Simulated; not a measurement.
# Mg5SiSb2: from a guess to a relaxed structure, part 2 of 3

The task: take a trial cell of Mg5SiSb2 to zero force and stress.

DFT PBE, scalar-relativistic, plane waves, PAW. The steps go on from the part before.

**4. Full relaxation**

The end of the coarse run is made exact in the group found at a tolerance of 0.06 Å and reduced to its primitive cell.

File input.yaml:

```yaml
crystal:
  lattice:
    - [4.4122035919, 0.0, 0.0]
    - [0.0, 4.4122035919, 0.0]
    - [0.0, 0.0, 9.0427992889]
  atoms:
    - { symbol: Mg, position: [0.0, 0.5, 0.2606231368] }
    - { symbol: Mg, position: [0.5, 0.0, 0.7393768632] }
    - { symbol: Mg, position: [0.5, 0.0, 0.2606231368] }
    - { symbol: Mg, position: [0.0, 0.5, 0.7393768632] }
    - { symbol: Mg, position: [0.5, 0.5, 0.0] }
    - { symbol: Si, position: [0.0, 0.0, 0.5] }
    - { symbol: Sb, position: [0.0, 0.0, 0.0] }
    - { symbol: Sb, position: [0.5, 0.5, 0.5] }
basis:
  ecutwfc: 420
kpoints:
  mp_grid: { grid: [8, 8, 4] }
hamiltonian:
  xc: pbe
scf:
  occupations: { method: gaussian, width: 0.1 }
output:
  forces: true
  stress: true
  eigenvalues: true
  write_density: true
  write_potential: true
  elf: true
  volumetric_format: npy
relax:
  adjacent_minimum: "off"
  f_tol: 0.01
  max_steps: 80
  cell: { stress_tol: 0.05 }
```

On the command line:

```sh
> dft run input.yaml --threads 1 --pin off --max-ram 2560MiB --backend cpu --events-out ev --progress --plain --runs-dir out
```

What it wrote:

```text
Warning: RAYON_NUM_THREADS=1 ignored (pool sized by the plan → 1); use --threads N
Engine: dft, x86_64-unknown-linux-gnu
Pseudopotentials: kind: paw
Pseudopotential: Mg, paw, valence charge 10, recommended cutoff 420 eV (normal), Mg.paw
Pseudopotential: Si, paw, valence charge 4, recommended cutoff 420 eV (normal), Si.paw
Pseudopotential: Sb, paw, valence charge 15, recommended cutoff 420 eV (normal), Sb.paw
Functional definition: PBE
  parameter kappa = 0.804
  parameter beta = 0.06672455060314922
  exchange = pbe_x(kappa = kappa, mu = beta*pi^2/3)
  correlation = pbe_c(beta = beta)
Crystal: 8 atoms, lattice volume = 176.041 Å³
Basis set: ecut = 420 eV, 3487 PW (Γ), exchange–correlation on 60×60×128 points (8 copies of the dense FFT grid, shifted against one another)
Bands: 51, of which v1, the nominal top of the filled ones, is band 42 counted from 1 (41 counted from 0)
Symmetry: 16 space group operations
Space group: P4/mmm (ITA 123), of the structure as read, at distance tolerance 5.6e-5 Å
k-points: 45 of 256
Non-local potential: Mg, projectors of the file, l = 0: 3, l = 1: 2, l = 2: 1
Non-local potential: Si, projectors of the file, l = 0: 2, l = 1: 2, l = 2: 2
Non-local potential: Sb, projectors of the file, l = 0: 2, l = 1: 2, l = 2: 2, l = 3: 2
PAW form: soft (Blöchl's): semilocal exchange-correlation on the pseudo side does not see the compensation charge
PAW one-centre angular grid: Mg, 110 points (default); XC on 64 Gauss nodes
PAW one-centre angular grid: Si, 110 points (default); XC on 64 Gauss nodes
PAW one-centre angular grid: Sb, 590 points (default); XC on 64 Gauss nodes
Initial density: superposition of atomic densities (neutral atoms: chi_scale 0, normalization atom), corrected by the library's trained network
Initial wavefunctions: pseudopotential atomic-orbital guess
Functional: x = pbe(κ = 0.804, μ = 0.2195149727645171), c = pbe(β = 0.06672455060314922)
SCF iter   1: F=—  HF=-23224.193162 eV  |F-HF|=—  |Δ(HF+E_count)|=         —  Δρ=1.97e-3  dr2=3.32e-2  ethr=1.77e-3  ⟨swp⟩=9.6  Hψ=11113  notcnv=0  defer=3
preconditioner: auto → Kerker (q_TF=auto, 2.412 Å⁻¹)  [metal: Δε(μ)=0.074 eV  Ē_g=6.749 eV  σ=0.100 eV  W_gap=0.39  n_scr=38 (ndim 8)  ℏωp=13.7 eV  f_vac=0.000  D(μ)=3.03/eV (n_scr^D=16)]
SCF iter   2: F=—  HF=-23224.190689 eV  |F-HF|=—  |Δ(HF+E_count)|=   2.47e-3  Δρ=1.25e-3  dr2=1.39e-2  ethr=3.95e-5  ⟨swp⟩=1.4  Hψ=2689  notcnv=0  defer=5
SCF iter   3: F=—  HF=-23224.188954 eV  |F-HF|=—  |Δ(HF+E_count)|=   1.74e-3  Δρ=2.26e-4  dr2=1.68e-4  ethr=1.65e-5  ⟨swp⟩=2.0  Hψ=2542  notcnv=0  defer=5
SCF iter   4: F=—  HF=-23224.188921 eV  |F-HF|=—  |Δ(HF+E_count)|=   3.28e-5  Δρ=9.73e-5  dr2=3.27e-5  ethr=2.00e-7  ⟨swp⟩=2.0  Hψ=3190  notcnv=0  defer=5
SCF iter   5: F=—  HF=-23224.189126 eV  |F-HF|=—  |Δ(HF+E_count)|=   2.05e-4  Δρ=2.96e-5  dr2=2.89e-6  ethr=3.90e-8  ⟨swp⟩=2.0  Hψ=2752  notcnv=0  defer=5
SCF iter   6: F=—  HF=-23224.189125 eV  |F-HF|=—  |Δ(HF+E_count)|=   6.07e-7  Δρ=7.85e-6  dr2=2.80e-7  ethr=3.44e-9  ⟨swp⟩=2.0  Hψ=2930  notcnv=0  defer=5
SCF iter   7: F=-23224.189125 eV  HF=-23224.189125 eV  |F-HF|=1.62e-8  |Δ(HF+E_count)|=   4.90e-8  Δρ=2.09e-6  dr2=2.17e-8  ethr=1.19e-10  ⟨swp⟩=14.2  Hψ=15341  notcnv=0
SCF 1 converged in 7 iterations: F = -23224.189125 eV  dr2 = 2.17e-8
relax step   1: F+E_penalty+E_count = -23224.18912533 eV  Δ(F+E_penalty+E_count) = +0.000e0 eV  max|allowed force component| = 1.285e-1 eV/Å  Δτ_max = 0.0000 Å  P = +0.155 GPa  Ω = 176.041 Å³  (7 SCF iters, dr2 threshold 1.00e-7 eV, accepted)
Crystal: 8 atoms, lattice volume = 176.906 Å³
Basis set: ecut = 420 eV, 3453 PW (Γ), exchange–correlation on 60×60×128 points (8 copies of the dense FFT grid, shifted against one another)
Initial density: handed on by an earlier stage of this run
Initial wavefunctions: those handed on with the density
iter 1 solved again at ethr=7.81e-5 eV; its pass at ethr=3.10e-3 eV (dr2=6.56e-2 eV) is discarded
SCF iter   1: F=—  HF=-23224.265876 eV  |F-HF|=—  |Δ(HF+E_count)|=         —  Δρ=2.55e-3  dr2=6.58e-2  ethr=7.81e-5  ⟨swp⟩=1.7  Hψ=11354  notcnv=0
preconditioner: auto → Kerker (q_TF=auto, 2.410 Å⁻¹)  [metal: Δε(μ)=0.026 eV  Ē_g=6.745 eV  σ=0.100 eV  W_gap=0.14  n_scr=38 (ndim 8)  ℏωp=13.7 eV  f_vac=0.000  D(μ)=2.99/eV (n_scr^D=16)]
SCF iter   2: F=—  HF=-23224.260705 eV  |F-HF|=—  |Δ(HF+E_count)|=   5.17e-3  Δρ=1.59e-3  dr2=3.40e-2  ethr=7.81e-5  ⟨swp⟩=1.0  Hψ=2295  notcnv=0
SCF iter   3: F=—  HF=-23224.255706 eV  |F-HF|=—  |Δ(HF+E_count)|=   5.00e-3  Δρ=3.83e-4  dr2=6.36e-4  ethr=4.05e-5  ⟨swp⟩=2.0  Hψ=2495  notcnv=0
SCF iter   4: F=—  HF=-23224.255896 eV  |F-HF|=—  |Δ(HF+E_count)|=   1.90e-4  Δρ=9.02e-5  dr2=7.94e-5  ethr=7.57e-7  ⟨swp⟩=2.0  Hψ=3284  notcnv=0
SCF iter   5: F=—  HF=-23224.255884 eV  |F-HF|=—  |Δ(HF+E_count)|=   1.16e-5  Δρ=3.11e-5  dr2=4.41e-6  ethr=9.46e-8  ⟨swp⟩=2.0  Hψ=2615  notcnv=0
SCF iter   6: F=-23224.255884 eV  HF=-23224.255884 eV  |F-HF|=1.61e-7  |Δ(HF+E_count)|=   5.79e-7  Δρ=9.52e-6  dr2=3.54e-7  ethr=9.52e-10  ⟨swp⟩=13.3  Hψ=19231  notcnv=0
SCF 2 converged in 6 iterations: F = -23224.255884 eV  dr2 = 3.54e-7
  Residual-converged pass: ⟨swp⟩=1.0  Hψ=2476  notcnv=0  max |occ|·‖R‖ = 7.0e-9 eV (tolerance 1.0e-8 eV)  dr2=3.54e-7  dr2_onsite=9.98e-9  max |Δocc| = 6.0e-11
relax step   2: F+E_penalty+E_count = -23224.25588376 eV  Δ(F+E_penalty+E_count) = -6.676e-2 eV  max|allowed force component| = 4.590e-3 eV/Å  Δτ_max = 0.0447 Å  P = +0.141 GPa  Ω = 176.906 Å³  energy of the carried Pulay correction = -8.232e-5 eV  (6 SCF iters, dr2 threshold 8.00e-7 eV, accepted)
Crystal: 8 atoms, lattice volume = 177.676 Å³
Basis set: ecut = 420 eV, 3469 PW (Γ), exchange–correlation on 60×60×128 points (8 copies of the dense FFT grid, shifted against one another)
iter 1 solved again at ethr=6.35e-7 eV; its pass at ethr=3.10e-3 eV (dr2=5.33e-4 eV) is discarded
SCF iter   1: F=—  HF=-23224.260532 eV  |F-HF|=—  |Δ(HF+E_count)|=         —  Δρ=5.18e-4  dr2=5.48e-4  ethr=6.35e-7  ⟨swp⟩=2.3  Hψ=13074  notcnv=0
preconditioner: auto → Kerker (q_TF=auto, 2.408 Å⁻¹)  [metal: Δε(μ)=0.018 eV  Ē_g=6.718 eV  σ=0.100 eV  W_gap=0.10  n_scr=38 (ndim 8)  ℏωp=13.6 eV  f_vac=0.000  D(μ)=3.31/eV (n_scr^D=16)]
SCF iter   2: F=—  HF=-23224.260508 eV  |F-HF|=—  |Δ(HF+E_count)|=   2.45e-5  Δρ=3.31e-4  dr2=2.59e-4  ethr=6.35e-7  ⟨swp⟩=1.0  Hψ=2295  notcnv=0
SCF iter   3: F=—  HF=-23224.260885 eV  |F-HF|=—  |Δ(HF+E_count)|=   3.77e-4  Δρ=5.36e-5  dr2=8.68e-6  ethr=3.08e-7  ⟨swp⟩=2.0  Hψ=2783  notcnv=0
SCF iter   4: F=—  HF=-23224.260883 eV  |F-HF|=—  |Δ(HF+E_count)|=   1.88e-6  Δρ=2.03e-5  dr2=1.13e-6  ethr=1.03e-8  ⟨swp⟩=2.0  Hψ=2990  notcnv=0
SCF iter   5: F=-23224.260883 eV  HF=-23224.260883 eV  |F-HF|=2.37e-9  |Δ(HF+E_count)|=   1.95e-7  Δρ=4.10e-6  dr2=3.16e-8  ethr=5.60e-10  ⟨swp⟩=11.3  Hψ=16168  notcnv=0
SCF 3 converged in 5 iterations: F = -23224.260883 eV  dr2 = 3.16e-8
relax step   3: F+E_penalty+E_count = -23224.26088319 eV  Δ(F+E_penalty+E_count) = -4.999e-3 eV  max|allowed force component| = 1.112e-2 eV/Å  Δτ_max = 0.0041 Å  P = -0.037 GPa  Ω = 177.676 Å³  energy of the carried Pulay correction = -1.553e-4 eV  (5 SCF iters, dr2 threshold 4.71e-7 eV, accepted)
Crystal: 8 atoms, lattice volume = 177.568 Å³
Basis set: ecut = 420 eV, 3477 PW (Γ), exchange–correlation on 60×60×128 points (8 copies of the dense FFT grid, shifted against one another)
iter 1 solved again at ethr=1.42e-7 eV; its pass at ethr=3.10e-3 eV (dr2=1.20e-4 eV) is discarded
SCF iter   1: F=—  HF=-23224.261463 eV  |F-HF|=—  |Δ(HF+E_count)|=         —  Δρ=1.95e-4  dr2=1.12e-4  ethr=1.42e-7  ⟨swp⟩=3.0  Hψ=11177  notcnv=0
preconditioner: auto → Kerker (q_TF=auto, 2.408 Å⁻¹)  [metal: Δε(μ)=0.001 eV  Ē_g=6.718 eV  σ=0.100 eV  W_gap=0.01  n_scr=38 (ndim 8)  ℏωp=13.7 eV  f_vac=0.000  D(μ)=3.14/eV (n_scr^D=16)]
SCF iter   2: F=—  HF=-23224.261458 eV  |F-HF|=—  |Δ(HF+E_count)|=   5.46e-6  Δρ=1.17e-4  dr2=5.31e-5  ethr=1.33e-7  ⟨swp⟩=1.1  Hψ=2298  notcnv=0
SCF iter   3: F=—  HF=-23224.261829 eV  |F-HF|=—  |Δ(HF+E_count)|=   3.71e-4  Δρ=2.00e-5  dr2=2.40e-6  ethr=6.32e-8  ⟨swp⟩=2.0  Hψ=2641  notcnv=0
SCF iter   4: F=—  HF=-23224.261829 eV  |F-HF|=—  |Δ(HF+E_count)|=   4.63e-7  Δρ=7.10e-6  dr2=1.67e-7  ethr=2.86e-9  ⟨swp⟩=2.0  Hψ=2699  notcnv=0
SCF iter   5: F=-23224.261829 eV  HF=-23224.261829 eV  |F-HF|=1.07e-8  |Δ(HF+E_count)|=   2.74e-8  Δρ=2.18e-6  dr2=1.90e-8  ethr=9.05e-11  ⟨swp⟩=10.3  Hψ=15051  notcnv=0
SCF 4 converged in 5 iterations: F = -23224.261829 eV  dr2 = 1.90e-8
relax step   4: F+E_penalty+E_count = -23224.26182877 eV  Δ(F+E_penalty+E_count) = -9.456e-4 eV  max|allowed force component| = 1.817e-3 eV/Å  Δτ_max = 0.0036 Å  P = -0.010 GPa  Ω = 177.568 Å³  energy of the carried Pulay correction = -1.450e-4 eV  (5 SCF iters, dr2 threshold 7.60e-8 eV, accepted)
Basis set: ecut = 420 eV, 3477 PW (Γ), exchange–correlation on 64×64×120 points (8 copies of the dense FFT grid, shifted against one another)
Initial wavefunctions: pseudopotential atomic-orbital guess (no wavefunctions were taken with the density)
iter 1 solved again at ethr=1.57e-7 eV; its pass at ethr=3.10e-3 eV (dr2=1.32e-4 eV) is discarded
SCF iter   1: F=—  HF=-23224.262017 eV  |F-HF|=—  |Δ(HF+E_count)|=         —  Δρ=5.07e-5  dr2=2.22e-7  ethr=1.57e-7  ⟨swp⟩=3.3  Hψ=16328  notcnv=0
preconditioner: auto → Kerker (q_TF=auto, 2.408 Å⁻¹)  [metal: Δε(μ)=0.009 eV  Ē_g=6.722 eV  σ=0.100 eV  W_gap=0.05  n_scr=38 (ndim 8)  ℏωp=13.7 eV  f_vac=0.000  D(μ)=3.14/eV (n_scr^D=16)]
SCF iter   2: F=—  HF=-23224.261988 eV  |F-HF|=—  |Δ(HF+E_count)|=   2.84e-5  Δρ=2.62e-5  dr2=7.08e-8  ethr=2.65e-10  ⟨swp⟩=3.0  Hψ=4782  notcnv=0
SCF iter   3: F=—  HF=-23224.261993 eV  |F-HF|=—  |Δ(HF+E_count)|=   4.65e-6  Δρ=2.35e-6  dr2=8.97e-9  ethr=8.43e-11  ⟨swp⟩=2.0  Hψ=3294  notcnv=0
SCF iter   4: F=—  HF=-23224.261993 eV  |F-HF|=—  |Δ(HF+E_count)|=   3.65e-9  Δρ=1.15e-6  dr2=3.26e-9  ethr=1.07e-11  ⟨swp⟩=2.0  Hψ=3031  notcnv=0
SCF iter   5: F=—  HF=-23224.261993 eV  |F-HF|=—  |Δ(HF+E_count)|=   2.14e-9  Δρ=3.97e-7  dr2=4.70e-10  ethr=3.88e-12  ⟨swp⟩=2.0  Hψ=3287  notcnv=0
SCF iter   6: F=-23224.261993 eV  HF=-23224.261993 eV  |F-HF|=6.55e-11  |Δ(HF+E_count)|=  5.09e-11  Δρ=2.13e-7  dr2=6.91e-11  ethr=1.00e-12  ⟨swp⟩=6.2  Hψ=11250  notcnv=0
SCF 5 converged in 6 iterations: F = -23224.261993 eV  dr2 = 6.91e-11
relax step   5: F+E_penalty+E_count = -23224.26199293 eV  Δ(F+E_penalty+E_count) = -1.642e-4 eV  max|allowed force component| = 1.828e-3 eV/Å  Δτ_max = 0.0000 Å  P = -0.011 GPa  Ω = 177.568 Å³  stress off target by 1.72e-2 GPa  SCF on the basis re-selected at this cell (its energy is not comparable with the rows above)  (6 SCF iters)
basis re-selected at this cell: Δ(F+E_penalty+E_count) = -1.642e-4 eV, ΔP = -0.000 GPa vs the last step (what re-selecting the basis moved, of the pressure what is left beyond the Pulay correction that the steps carried, after the strain that the cell walked since its last selection, with what the two solves' SCF thresholds leave and, on support functions, any second-order correction that the steps lacked; it is no measure of the basis error at this ecutwfc). The dense FFT grid was sized anew with the basis: this SCF ran on 32×32×60 points, the steps before it on 30×30×64, so part of this shift can come from that change (see relax.cell in the input reference). This SCF's stress stands 1.72e-2 GPa from its target on what of the cell is left free (relax.cell.stress_tol is 5.00e-2 GPa) and its largest allowed force component is 1.83e-3 eV/Å (relax.f_tol is 1.00e-2 eV/Å): within both
SCF converged after 6 iterations
Free energy (F): -23224.261993 eV
Harris-Foulkes:  -23224.261993 eV  (|F-HF|=6.55e-11)
Internal energy: -23224.246312 eV  (E = F + TS)
E sigma→0 (E₀):  -23224.254153 eV
Entropy (-TS):   -0.015681 eV (-1.960 meV/atom)
Fermi energy:    8.346761 eV
--- Per-component energies (eV) ---
  E_band       = -2050.592583
  E_kinetic    = 829.712532
  E_local      = -11141.368017  (includes V_loc(G=0)·N_el)
  E_nonlocal   = 1229.297214
  E_hartree    = 4296.445878
  E_xc         = -475.946159
  E_vxc        = -424.965965  (∫ρ·V_xc dr)
  E_paw        = -11127.445653  (= ΣΔE_a)
  E_vpaw       = -1136.160550  (= ΣTr[D̂ρ^β])
  E_aug_tail   = -0.000005  (compensation charges beyond the density's cutoff)
  E_ewald      = -6834.942101
  E_smearing   = -0.015681  (= −TS)
  E_closure    = 0.000000  (closes the sum)
  Σ components = -23224.261993   (vs F -23224.261993, Δ=0.00e0)
--- Forces (eV/Å), atoms counted from 1 ---
  atom   1  Mg     0.00000000     0.00000000    -0.00182768
  atom   2  Mg    -0.00000000     0.00000000     0.00182768
  atom   3  Mg    -0.00000000     0.00000000    -0.00182768
  atom   4  Mg     0.00000000     0.00000000     0.00182768
  atom   5  Mg     0.00000000     0.00000000     0.00000000
  atom   6  Si     0.00000000     0.00000000     0.00000000
  atom   7  Sb    -0.00000000    -0.00000000     0.00000000
  atom   8  Sb     0.00000000     0.00000000     0.00000000
  max |Σ_I F_I| component: 5.20e-18 eV/Å
--- Stress (GPa, compression-positive) ---
       -0.017211       0.000000       0.000000
        0.000000      -0.017211       0.000000
        0.000000       0.000000       0.002755
  P = ⅓ Tr σ = -0.0106 GPa (-0.106 kbar)
--- Band table (eV; the first three rows and the last of 45) ---
  k-point 0: bands = ["-68.1601", "-68.1600", "-68.1582", "-68.1582", "-68.0789", "-34.9222", "-34.9222", "-34.9220", "-34.9220", "-34.9161", "-34.9160", "-34.9130", "-34.9125", "-34.9065", "-34.9065", "-34.9064", "-34.9064", "-34.8401", "-34.8401", "-34.8202", "-20.8737", "-20.8570", "-20.8521", "-20.8521", "-20.8294", "-20.6666", "-20.6633", "-20.6633", "-20.6615", "-20.6607", "-2.9252", "-1.7695", "1.8832", "2.5813", "4.9270", "4.9270", "5.6423", "5.9156", "6.4239", "6.4239", "7.8530", "8.3384", "8.7072", "9.2506", "9.2506", "9.6678", "10.9827", "10.9827", "11.2333", "11.3882", "12.9684"]
  k-point 1: bands = ["-68.1601", "-68.1600", "-68.1582", "-68.1582", "-68.0789", "-34.9222", "-34.9222", "-34.9220", "-34.9220", "-34.9164", "-34.9158", "-34.9129", "-34.9125", "-34.9065", "-34.9065", "-34.9064", "-34.9064", "-34.8401", "-34.8401", "-34.8202", "-20.8737", "-20.8570", "-20.8521", "-20.8521", "-20.8294", "-20.6666", "-20.6633", "-20.6633", "-20.6615", "-20.6607", "-2.8950", "-1.8446", "2.1732", "2.6020", "4.4884", "4.9540", "4.9540", "6.3229", "6.3229", "6.7498", "7.7701", "8.4225", "9.3935", "9.5915", "9.6281", "9.6281", "10.5631", "10.9874", "10.9874", "11.8881", "11.9169"]
  k-point 2: bands = ["-68.1600", "-68.1600", "-68.1582", "-68.1582", "-68.0789", "-34.9222", "-34.9222", "-34.9220", "-34.9220", "-34.9165", "-34.9156", "-34.9129", "-34.9126", "-34.9064", "-34.9064", "-34.9064", "-34.9064", "-34.8401", "-34.8401", "-34.8202", "-20.8737", "-20.8570", "-20.8521", "-20.8521", "-20.8293", "-20.6666", "-20.6633", "-20.6633", "-20.6615", "-20.6607", "-2.8614", "-1.9207", "2.4912", "2.8143", "3.6407", "4.9835", "4.9835", "6.2271", "6.2271", "6.7960", "8.4390", "8.5503", "9.1243", "9.3908", "10.4248", "10.4248", "10.7883", "10.7883", "10.9941", "10.9941", "11.4492"]
  k-point 44: bands = ["-68.1591", "-68.1591", "-68.1591", "-68.1591", "-68.0789", "-34.9263", "-34.9257", "-34.9210", "-34.9209", "-34.9145", "-34.9145", "-34.9144", "-34.9144", "-34.9077", "-34.9077", "-34.9032", "-34.9032", "-34.8401", "-34.8401", "-34.8201", "-20.8696", "-20.8587", "-20.8528", "-20.8528", "-20.8277", "-20.6652", "-20.6640", "-20.6640", "-20.6620", "-20.6576", "-1.2637", "-0.8669", "0.9087", "2.7389", "2.7389", "3.8297", "3.8297", "4.3257", "5.6809", "6.0090", "6.9401", "7.6101", "8.1321", "8.1321", "8.1719", "8.1719", "12.8469", "12.8469", "13.2375", "13.2404", "14.4775"]
--- Relaxed structure (4 steps of the walk, 4 accepted, 1 SCFs on fresh bases) ---
  F+E_penalty+E_count = -23224.26199293 eV   max|allowed force component| = 1.828e-3 eV/Å   (the final SCF, on the basis selected at the relaxed cell)
  cell:  # Å, volume = 177.5680 Å³
    - [4.514612754759315, 9.855335040158751e-34, 0.0]
    - [9.855335040158751e-34, 4.514612754759315, 0.0]
    - [0.0, 0.0, 8.712117522053838]
  atoms:
    - { symbol: Mg, position: [-6.01040999178623e-36, 0.5, 0.26551269203178424] }
    - { symbol: Mg, position: [0.5, 1.683767338124498e-36, 0.7344873079682158] }
    - { symbol: Mg, position: [0.5, 2.4510537200546524e-36, 0.26551269203178424] }
    - { symbol: Mg, position: [-6.01040999178623e-36, 0.5, 0.7344873079682158] }
    - { symbol: Mg, position: [0.5, 0.5, 0.0] }
    - { symbol: Si, position: [1.4919457426419695e-36, 9.164809561943527e-37, 0.5] }
    - { symbol: Sb, position: [-3.9643129733058045e-36, 1.769021380561192e-36, 0.0] }
    - { symbol: Sb, position: [0.5, 0.5, 0.5] }
```

Run time: 5 min. Hardware: 1 thread of Intel Xeon at 2.50GHz (Skylake/Cascade Lake), shared host; peak memory 0.62 GiB.

The steps of the relaxation:

| step | energy from step 1 (eV/cell) | largest force component (eV/Å) | pressure (GPa) | volume (Å³) |
| --- | --- | --- | --- | --- |
| 1 | 0.0000 | 0.1285 | 0.16 | 176.04 |
| 2 | -0.0668 | 0.0046 | 0.14 | 176.91 |
| 3 | -0.0718 | 0.0111 | -0.04 | 177.68 |
| 4 | -0.0727 | 0.0018 | -0.01 | 177.57 |
| 5 | -0.0729 | 0.0018 | -0.01 | 177.57 |

Step 1 is the start. Step 5 repeats the geometry before it on a plane-wave basis chosen anew for that cell, so its energy need not be comparable with the rows above.

|  | before | after | change |
| --- | --- | --- | --- |
| a (Å) | 4.412 | 4.515 | +2.3 % |
| b (Å) | 4.412 | 4.515 | +2.3 % |
| c (Å) | 9.043 | 8.712 | -3.7 % |
| volume (Å³/atom) | 22.01 | 22.20 | +0.9 % |
| shortest distance (Å) | 3.091 | 3.044 | -1.5 % |
| space group (0.01 Å) | P4/mmm | P4/mmm | same |

The run keeps the 16 symmetry operations of the start, so it could not have lowered the symmetry.

Density in a lattice plane of the grid's cell (edges 4.51 and 8.71 Å, at 0.000 of the third edge), which holds Mg and Si and Sb.

Ten even steps from ' ' (0.04 e/Å³) to '@' (25.70 e/Å³):
```
--..                  ..
                        
                        
                        
          --@@--        
          ::++::        
                        
                        
                        
                        
                        
                        
                        
          ::++::        
          --@@--        
                        
                        
                        
--..                  ..
@@--                  --
```
Columns run along the first of these edges and rows up along the second, over one cell in 12 and 20 even steps from the bottom left corner. Atoms in the plane (fractional): Mg at (0.50, 0.73), Mg at (0.50, 0.27), Si at (0.00, 0.50), Sb at (1.00, 0.00).

ELF in the same plane.

Ten even steps from '0' (0.00) to '9' (0.84):
```
014552125541
345653235654
556531013565
333202420233
122124242122
444114441144
887511211578
999741114799
679742124797
857741114775
679742124797
999741114799
887511211578
444114441144
122124242122
333202420233
556531013565
345653235654
014552125541
003552125530
```
Columns run along the first of these edges and rows up along the second, over one cell in 12 and 20 even steps from the bottom left corner. Atoms in the plane (fractional): Mg at (0.50, 0.73), Mg at (0.50, 0.27), Si at (0.00, 0.50), Sb at (1.00, 0.00).

Both are smooth fields of the valence electrons: close to the nuclei they are not physical.

Maxima of ELF outside the ion cores: 0.85 beside Si, off the lines to its neighbours, 1.0 Å from Si; 0.59 on the Sb–Mg line, 1.4 Å from Sb; 0.57 on the Mg–Mg line, 1.6 Å from Mg.

(Continued in part 3 of 3.)
